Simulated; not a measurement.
# Molecular dynamics of KNaS2O7

Input:

```yaml
accuracy: low
crystal:
  lattice:
    - [5.964, 0.0, 0.0]
    - [-0.537569, 7.253238, 0.0]
    - [-0.09083, -1.531253, 7.334347]
  atoms:
    - { symbol: K, position: [0.70283865, 0.18845814, 0.63289914] }
    - { symbol: K, position: [0.16506584, 0.81492965, 0.37692991] }
    - { symbol: Na, position: [0.17706135, 0.57505359, 0.85075172] }
    - { symbol: Na, position: [0.7172854, 0.37870126, 0.09223311] }
    - { symbol: S, position: [0.66301624, 0.70093161, 0.68000393] }
    - { symbol: S, position: [0.1838033, 0.32020604, 0.3366093] }
    - { symbol: S, position: [0.19943784, 0.15362859, 0.92777424] }
    - { symbol: S, position: [0.67975051, 0.83049057, 0.08222975] }
    - { symbol: O, position: [0.21542025, 0.96211405, 0.82107098] }
    - { symbol: O, position: [0.65632204, 0.00767988, 0.20599588] }
    - { symbol: O, position: [0.88765608, 0.64258466, 0.66563204] }
    - { symbol: O, position: [-0.00595068, 0.42426491, 0.30955714] }
    - { symbol: O, position: [0.60621283, 0.81034919, 0.54035514] }
    - { symbol: O, position: [0.14086447, 0.20240461, 0.48141391] }
    - { symbol: O, position: [0.01612803, 0.26051867, 0.88660565] }
    - { symbol: O, position: [0.88745158, 0.74031851, 0.10631052] }
    - { symbol: O, position: [0.40369816, 0.26263926, 0.88932315] }
    - { symbol: O, position: [0.49794951, 0.69849673, 0.08936687] }
    - { symbol: O, position: [0.70791892, 0.87151868, 0.87442143] }
    - { symbol: O, position: [0.15767864, 0.13862092, 0.15689166] }
    - { symbol: O, position: [0.53031201, 0.54392763, 0.72643903] }
    - { symbol: O, position: [0.41760777, 0.39375612, 0.33466682] }
basis:
  ecutwfc: 420.0
kpoints:
  mp_grid: { grid: [2, 2, 2] }
hamiltonian:
  xc: pbe
scf:
  occupations: { method: fermi_dirac, width: 0.05 }
  lower_state_search: "off"
md:
  timestep: 1.5
  n_steps: 400
  ensemble: nvt_nose_hoover
  temperature: 1170.0
  initial_velocities: maxwell_boltzmann
  seed: 676304
  nose_hoover: { tau: 200.0, chain_length: 1 }
```

Run as:

```bash
$ dft run input.yaml --threads 2 --pin off --max-ram 5120MiB --backend cpu --events-out ev --progress --plain --runs-dir out
```

It goes on from the last frame of an earlier run, with new velocities.

Output, in part (step lines):

```
md step     0: t =     0.00 fs  T =  1170.0 K  F+E_penalty+E_count = -17599.68879425 eV  E_kin = 3.175918 eV  conserved = -17596.51287608 eV  (9 SCF iters)
md step     1: t =     1.50 fs  T =  1149.1 K  F+E_penalty+E_count = -17599.63084296 eV  E_kin = 3.119149 eV  conserved = -17596.51169479 eV  (9 SCF iters)
md step     2: t =     3.00 fs  T =  1114.5 K  F+E_penalty+E_count = -17599.53366326 eV  E_kin = 3.025166 eV  conserved = -17596.50850512 eV  (9 SCF iters)
md step     3: t =     4.50 fs  T =  1084.0 K  F+E_penalty+E_count = -17599.44798900 eV  E_kin = 2.942596 eV  conserved = -17596.50542373 eV  (9 SCF iters)
md step     4: t =     6.00 fs  T =  1073.7 K  F+E_penalty+E_count = -17599.41973091 eV  E_kin = 2.914578 eV  conserved = -17596.50523015 eV  (9 SCF iters)
md step     5: t =     7.50 fs  T =  1084.3 K  F+E_penalty+E_count = -17599.45121889 eV  E_kin = 2.943367 eV  conserved = -17596.50800202 eV  (7 SCF iters)
md step     6: t =     9.00 fs  T =  1101.5 K  F+E_penalty+E_count = -17599.50054195 eV  E_kin = 2.989843 eV  conserved = -17596.51094678 eV  (6 SCF iters)
md step     7: t =    10.50 fs  T =  1108.7 K  F+E_penalty+E_count = -17599.52101528 eV  E_kin = 3.009646 eV  conserved = -17596.51173554 eV  (5 SCF iters)
[... lines left out ...]
md step   400: t =   600.00 fs  T =  1507.0 K  F+E_penalty+E_count = -17598.96636533 eV  E_kin = 4.090790 eV  conserved = -17596.51070319 eV  (9 SCF iters)
```

The steps, from the saved trajectory:

| time (fs) | T (K) | potential energy less start (eV) | conserved less start (meV/atom) |
| --- | --- | --- | --- |
| 0 | 1170 | 0.000 | 0.00 |
| 19.5 | 967 | 0.556 | 0.12 |
| 39 | 998 | 0.485 | 0.33 |
| 58.5 | 896 | 0.786 | 0.58 |
| 78 | 1168 | 0.052 | -0.11 |
| 97.5 | 977 | 0.602 | 0.16 |
| 117 | 1199 | 0.037 | 0.05 |
| 136.5 | 865 | 0.993 | 0.51 |
| 156 | 1122 | 0.339 | 0.20 |
| 175.5 | 1055 | 0.577 | 0.35 |
| 195 | 1025 | 0.720 | 0.28 |
| 214.5 | 1202 | 0.309 | 0.27 |
| 234 | 1075 | 0.719 | 0.33 |
| 253.5 | 911 | 1.229 | 0.34 |
| 273 | 1082 | 0.832 | 0.26 |
| 292.5 | 1443 | -0.065 | 0.04 |
| 312 | 1069 | 1.055 | 0.63 |
| 331.5 | 1258 | 0.621 | 0.34 |
| 351 | 1275 | 0.652 | 0.37 |
| 370.5 | 1232 | 0.839 | 0.19 |
| 390 | 1146 | 1.139 | 0.19 |
| 409.5 | 1024 | 1.540 | 0.35 |
| 429 | 1003 | 1.680 | 0.79 |
| 448.5 | 1430 | 0.603 | 0.48 |
| 468 | 1554 | 0.349 | 0.23 |
| 487.5 | 1388 | 0.872 | 0.44 |
| 507 | 1494 | 0.631 | 0.31 |
| 526.5 | 1050 | 1.886 | 0.94 |
| 546 | 1129 | 1.690 | 0.44 |
| 565.5 | 1498 | 0.709 | 0.16 |
| 585 | 1225 | 1.472 | 0.16 |

The run went to its last step. The conserved energy stayed within 1.1 meV per atom of its start (net change 0.099 meV per atom), so the integration is sound. A run of 0.6 ps of so small a system gives no equilibrium averages. Limits of this set-up: coarse k mesh, low accuracy level.

Mean squared displacements from the first frame to the last, about the centre of mass: K 0.21 Å², Na 0.45 Å², S 0.18 Å², O 0.54 Å².

Last frame:

```xyz
22
Lattice="5.9640 0.0000 0.0000 -0.5376 7.2532 0.0000 -0.0908 -1.5313 7.3343" Properties=species:S:1:pos:R:3
K 4.301 0.096 4.619
K 0.596 5.759 2.504
Na 0.129 3.468 6.386
Na 4.069 2.200 0.924
S 3.421 3.663 4.989
S 1.231 1.640 2.542
S 1.182 0.147 6.982
S 3.230 5.766 0.492
O 0.693 6.316 5.893
O 3.882 -0.166 1.232
O 4.419 2.576 5.308
O 0.514 2.801 2.158
O 4.072 4.512 3.900
O 0.602 0.759 3.502
O -0.210 0.698 6.893
O 4.419 4.912 0.609
O 2.252 1.099 6.896
O 1.885 5.088 0.433
O 3.432 4.839 6.352
O 1.349 0.903 1.055
O 2.023 3.360 4.798
O 2.627 1.798 2.802
```

The run took 22 min on 2 threads of Intel(R) Xeon(R) Platinum 8488C (Sapphire Rapids), with other jobs on the host, peak memory 0.92 GiB.
